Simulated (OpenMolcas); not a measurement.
# Ir³⁺ among point charges: CASSCF and CASPT2 levels and susceptibility, part 2 of 2

Aim: the splitting of the states of Ir³⁺ in the field of 6 point charges, its lowest levels with spin-orbit coupling and its magnetic susceptibility.

OpenMolcas 26.06; ANO-RCC-VDZP, DKH2, active space 6 electrons in 5 orbitals (5d), orbitals: per spin and parity. Surroundings: 6 point charges of -1.7 e arranged as a tetragonal octahedron (D4h), 2.05 Å from the ion, with the axial distance 1.660 Å. The steps go on from the part before.

**7. CASPT2: IPEA 0.25, imaginary shift 0.1 (closed shells correlated: 5s 5p)**

File a.inp:

```
>>> COPY JOB001 $Project.JobIph
&CASPT2
Multistate=5 1 2 3 4 5
NoMult
Frozen=14 16
IPEA=0.25
Imaginary=0.1
MaxIter=60
WThr=0.0 0.3 0.05
PrWF=0.5
NoMix
>>> COPY JOB002 $Project.JobIph
&CASPT2
Multistate=45 1 2 3 4 5 6 7 8 9 10 11 12 13 14 15 16 17 18 19 20 21 22
23 24 25 26 27 28 29 30 31 32 33 34 35 36 37 38 39 40 41 42 43 44 45
NoMult
Frozen=14 16
IPEA=0.25
Imaginary=0.1
MaxIter=60
WThr=0.0 0.3 0.05
PrWF=0.5
NoMix
>>> COPY JOB003 $Project.JobIph
&CASPT2
Multistate=50 1 2 3 4 5 6 7 8 9 10 11 12 13 14 15 16 17 18 19 20 21 22
23 24 25 26 27 28 29 30 31 32 33 34 35 36 37 38 39 40 41 42 43 44 45 46
47 48 49 50
NoMult
Frozen=14 16
IPEA=0.25
Imaginary=0.1
MaxIter=60
WThr=0.0 0.3 0.05
PrWF=0.5
NoMix
```

The program printed:

```text
Orbital specifications:
      -----------------------

      Symmetry species                           1   2
                                                ag  au
      Frozen orbitals                           14  16
      Inactive orbitals                          1   3
      Active orbitals                            5   0
      Secondary orbitals                         7  13
      Deleted orbitals                           0   0
      Number of basis functions                 27  32
Type of calculation                        SS-CASPT2
      Fock operator                              state-specific
      IPEA shift                                 0.25
      Real shift                                 0.00
      Imaginary shift                            0.10
      The input orbitals will be transformed to quasi-canonical
Reference energy:      -17817.3811418382
      E2 (Non-variational):      -0.2203108035
      Shift correction:          -0.0002146370
      E2 (Variational):          -0.2205254405
      Total energy:          -17817.6016672787
      Residual norm:              0.0000004003
      Reference weight:           0.94900
      Contributions to the CASPT2 correlation energy
      Active & Virtual Only:         -0.0766081375
      One Inactive Excited:          -0.0992610667
      Two Inactive Excited:          -0.0444415993
Reference energy:      -17817.3547231890
      E2 (Non-variational):      -0.2189825882
      Shift correction:          -0.0001559335
      E2 (Variational):          -0.2191385217
      Total energy:          -17817.5738617108
      Residual norm:              0.0000001098
      Reference weight:           0.95081
      Contributions to the CASPT2 correlation energy
      Active & Virtual Only:         -0.0747886726
      One Inactive Excited:          -0.0998081929
      Two Inactive Excited:          -0.0443857227
::    CASPT2 Root  1     Total energy: -17817.60166728
::    CASPT2 Root  2     Total energy: -17817.57386171
::    CASPT2 Root  3     Total energy: -17817.57386171
::    CASPT2 Root  4     Total energy: -17817.54726767
::    CASPT2 Root  5     Total energy: -17817.49291294
Orbital specifications:
      -----------------------

      Symmetry species                           1   2
                                                ag  au
      Frozen orbitals                           14  16
      Inactive orbitals                          1   3
      Active orbitals                            5   0
      Secondary orbitals                         7  13
      Deleted orbitals                           0   0
      Number of basis functions                 27  32
Type of calculation                        SS-CASPT2
      Fock operator                              state-specific
      IPEA shift                                 0.25
      Real shift                                 0.00
      Imaginary shift                            0.10
      The input orbitals will be transformed to quasi-canonical
Reference energy:      -17817.3601292930
      E2 (Non-variational):      -0.2244003881
      Shift correction:          -0.0001489616
      E2 (Variational):          -0.2245493497
      Total energy:          -17817.5846786427
      Residual norm:              0.0000005283
      Reference weight:           0.95026
      Contributions to the CASPT2 correlation energy
      Active & Virtual Only:         -0.0797228840
      One Inactive Excited:          -0.0985456715
      Two Inactive Excited:          -0.0461318326
Reference energy:      -17817.3601292930
      E2 (Non-variational):      -0.2244003893
      Shift correction:          -0.0001489616
      E2 (Variational):          -0.2245493510
      Total energy:          -17817.5846786439
      Residual norm:              0.0000005283
      Reference weight:           0.95026
      Contributions to the CASPT2 correlation energy
      Active & Virtual Only:         -0.0797228853
      One Inactive Excited:          -0.0985456718
      Two Inactive Excited:          -0.0461318322
::    CASPT2 Root  1     Total energy: -17817.58467864
::    CASPT2 Root  2     Total energy: -17817.58467864
::    CASPT2 Root  3     Total energy: -17817.56606863
::    CASPT2 Root  4     Total energy: -17817.53543842
::    CASPT2 Root  5     Total energy: -17817.53543842
::    CASPT2 Root  6     Total energy: -17817.52846661
::    CASPT2 Root  7     Total energy: -17817.52408316
::    CASPT2 Root  8     Total energy: -17817.52408317
::    CASPT2 Root  9     Total energy: -17817.52469186
::    CASPT2 Root 10     Total energy: -17817.51774493
::    CASPT2 Root 11     Total energy: -17817.51480274
::    CASPT2 Root 12     Total energy: -17817.49774892
::    CASPT2 Root 13     Total energy: -17817.49774892
::    CASPT2 Root 14     Total energy: -17817.49818581
::    CASPT2 Root 15     Total energy: -17817.49311665
::    CASPT2 Root 16     Total energy: -17817.48497771
::    CASPT2 Root 17     Total energy: -17817.48497771
::    CASPT2 Root 18     Total energy: -17817.47691546
::    CASPT2 Root 19     Total energy: -17817.48031167
::    CASPT2 Root 20     Total energy: -17817.46943967
::    CASPT2 Root 21     Total energy: -17817.46053955
::    CASPT2 Root 22     Total energy: -17817.46190956
::    CASPT2 Root 23     Total energy: -17817.46190956
::    CASPT2 Root 24     Total energy: -17817.44869858
::    CASPT2 Root 25     Total energy: -17817.44684617
::    CASPT2 Root 26     Total energy: -17817.44684617
::    CASPT2 Root 27     Total energy: -17817.43436557
::    CASPT2 Root 28     Total energy: -17817.43436557
::    CASPT2 Root 29     Total energy: -17817.43946137
::    CASPT2 Root 30     Total energy: -17817.42366745
Orbital specifications:
      -----------------------

      Symmetry species                           1   2
                                                ag  au
      Frozen orbitals                           14  16
      Inactive orbitals                          1   3
      Active orbitals                            5   0
      Secondary orbitals                         7  13
      Deleted orbitals                           0   0
      Number of basis functions                 27  32
Type of calculation                        SS-CASPT2
      Fock operator                              state-specific
      IPEA shift                                 0.25
      Real shift                                 0.00
      Imaginary shift                            0.10
      The input orbitals will be transformed to quasi-canonical
Reference energy:      -17817.3421124842
      E2 (Non-variational):      -0.2261045322
      Shift correction:          -0.0001458828
      E2 (Variational):          -0.2262504150
      Total energy:          -17817.5683628992
      Residual norm:              0.0000000901
      Reference weight:           0.95027
      Contributions to the CASPT2 correlation energy
      Active & Virtual Only:         -0.0814343756
      One Inactive Excited:          -0.0981920700
      Two Inactive Excited:          -0.0464780865
Reference energy:      -17817.3103256273
      E2 (Non-variational):      -0.2285380933
      Shift correction:          -0.0002393925
      E2 (Variational):          -0.2287774858
      Total energy:          -17817.5391031131
      Residual norm:              0.0000000712
      Reference weight:           0.94784
      Contributions to the CASPT2 correlation energy
      Active & Virtual Only:         -0.0818764432
      One Inactive Excited:          -0.1004488663
      Two Inactive Excited:          -0.0462127838
::    CASPT2 Root  1     Total energy: -17817.56836290
::    CASPT2 Root  2     Total energy: -17817.53910311
::    CASPT2 Root  3     Total energy: -17817.53910311
::    CASPT2 Root  4     Total energy: -17817.52592589
::    CASPT2 Root  5     Total energy: -17817.49434755
::    CASPT2 Root  6     Total energy: -17817.49265196
::    CASPT2 Root  7     Total energy: -17817.48910373
::    CASPT2 Root  8     Total energy: -17817.48910373
::    CASPT2 Root  9     Total energy: -17817.49133670
::    CASPT2 Root 10     Total energy: -17817.49133669
::    CASPT2 Root 11     Total energy: -17817.49200242
::    CASPT2 Root 12     Total energy: -17817.48739325
::    CASPT2 Root 13     Total energy: -17817.46943977
::    CASPT2 Root 14     Total energy: -17817.45265379
::    CASPT2 Root 15     Total energy: -17817.45265379
::    CASPT2 Root 16     Total energy: -17817.45424240
::    CASPT2 Root 17     Total energy: -17817.45286236
::    CASPT2 Root 18     Total energy: -17817.43652336
::    CASPT2 Root 19     Total energy: -17817.43307149
::    CASPT2 Root 20     Total energy: -17817.43307149
::    CASPT2 Root 21     Total energy: -17817.43966853
::    CASPT2 Root 22     Total energy: -17817.42452298
::    CASPT2 Root 23     Total energy: -17817.41080644
::    CASPT2 Root 24     Total energy: -17817.41080645
::    CASPT2 Root 25     Total energy: -17817.39701000
::    CASPT2 Root 26     Total energy: -17817.38885056
::    CASPT2 Root 27     Total energy: -17817.39726823
::    CASPT2 Root 28     Total energy: -17817.39506431
::    CASPT2 Root 29     Total energy: -17817.38566800
::    CASPT2 Root 30     Total energy: -17817.38566798
```

This run: 8.6 s of run time, 1 thread, shared host.

SS-CASPT2: lowest energy less the reference's lowest, -0.2205 hartree; reference weights 0.932 to 0.951.

Spin-free states, with their symmetry labels:

| state | degeneracy | E (cm-1) | free-ion L (%) |
| --- | --- | --- | --- |
| 5B2 | 1 | 0 | D (100) |
| 3E | 2 | 3729 | F (32) |
| 5E | 2 | 6103 | D (100) |
| 1A1 | 1 | 7309 | G (53) |
| 3A2 | 1 | 7813 | H (57) |
| 5B1 | 1 | 11939 | D (100) |
| 1E | 2 | 13731 | I (38) |
| 3E | 2 | 14536 | H (38) |
| 3B2 | 1 | 16066 | H (69) |
| 1A2 | 1 | 16623 | I (61) |
| 3A2 | 1 | 16894 | F (61) |
| 3E | 2 | 17028 | H (45) |
| 3A2 | 1 | 18419 | P (44) |
| 3A1 | 1 | 19065 | G (53) |
| 3B2 | 1 | 22712 | G (84) |
| 3E | 2 | 22807 | H (45) |
| 1A1 | 1 | 23554 | G (50) |
| 3B1 | 1 | 23824 | G (38) |
| 5A1 | 1 | 23869 | D (100) |
| 1B2 | 1 | 23926 | I (77) |
| 1B1 | 1 | 24069 | F (35) |
| 1E | 2 | 24215 | I (54) |
| 1E | 2 | 24705 | I (55) |
| 1B2 | 1 | 25080 | D (51) |

With spin-orbit coupling:

```
E (cm-1)  Degeneracy  Label  2S+1               g
       0           1     A1     3                
     780           1     A2     5                
    3640           2      E     5  0.00 0.00 3.38
    4930           1     A1     3                
    5240           1     B2     5                
    7480           2      E     5  0.00 0.00 1.45
    8400           1     B1     5                
    9510           1     B2     5                
   10030           2      E     5  0.00 0.00 0.86
   10940           1     A1     5                
   11070           1     A2     5                
   11140           2      E     5  0.00 0.00 4.28
   12670           1     B1     3                
   13570           1     A1     3                
   13660           1     A2     5                
   14440           1     A1     5                
   14450           2      E     5  0.00 0.00 1.67
   15300           1     B2     3                
   15700           2      E     3  0.00 0.00 1.77
   16580           1     A2     5                
   17480           2      E     3  0.00 0.00 2.37
   17500           1     B1     5                
   19940           2      E     5  0.00 0.00 0.35
   20280           1     A1     3
```

Powder χT (cm³ K/mol): 0.01 at 2 K, 0.03 at 5 K, 0.05 at 10 K, 0.10 at 20 K, 0.26 at 50 K, 0.52 at 100 K, 0.78 at 150 K, 1.04 at 200 K, 1.28 at 250 K, 1.50 at 300 K.

**8. The methods side by side**

A. CASSCF
B. SS-CASPT2, IPEA 0.25, imaginary shift 0.1 (closed shells correlated: 5s 5p)

| method | ground state | first state of that spin (cm-1) | first gap with spin-orbit (cm-1) | χT at 300 K |
| --- | --- | --- | --- | --- |
| A | 5B2 | 5E 5798 | 666.0 | 1.75 |
| B | 5B2 | 5E 6103 | 777.7 | 1.50 |

**9. Results**

This closing draws on all 2 parts.

| quantity | value |
| --- | --- |
| method | SS-CASPT2, IPEA 0.25, imaginary shift 0.1 (closed shells correlated: 5s 5p) |
| spin-free ground state | 5B2, 1-fold in its orbital part |
| first state of the same spin within the active space | 5E at 6100 cm⁻¹ |
| lowest level | 1-fold A1 |
| next level | 777.7 cm⁻¹ |
| χT at 300 K | 1.50 cm³ K/mol |
| effective moment at 300 K | 3.46 μB |

Cost by method:

| method | time of its own steps | time with the reference |
| --- | --- | --- |
| A. CASSCF | 28 s | 28 s |
| B. SS-CASPT2, IPEA 0.25, imaginary shift 0.1, +5s 5p | 8.6 s | 36 s |

Times are of one thread on a shared host.

What this shows: The spin-free ground state (5B2) comes to 100 % from free-ion D terms and keeps the highest spin of the shell. χT at 300 K is 1.50, against 3.01 cm³ K/mol for the spin alone, so spin-orbit coupling lowers it. An active space of the d shell alone favours high spin; real ions in strong fields can be low spin. The field of point charges can differ much from that of real complexes. With metal d orbitals alone active, the gaps between spin states are rough; where two lie within a few thousand cm-1, their order is open. Point charges carry no covalency, so the field is a model and not that of real ligands.

Cost: of two timed runs behind this, the shorter needed 8.6 s of wall time and the longer 28 s, on one thread (processor not recorded). Launch command: `OMP_NUM_THREADS=1 MOLCAS_MEM=1689 MOLCAS_PROJECT=a pymolcas a.inp > a.log`.
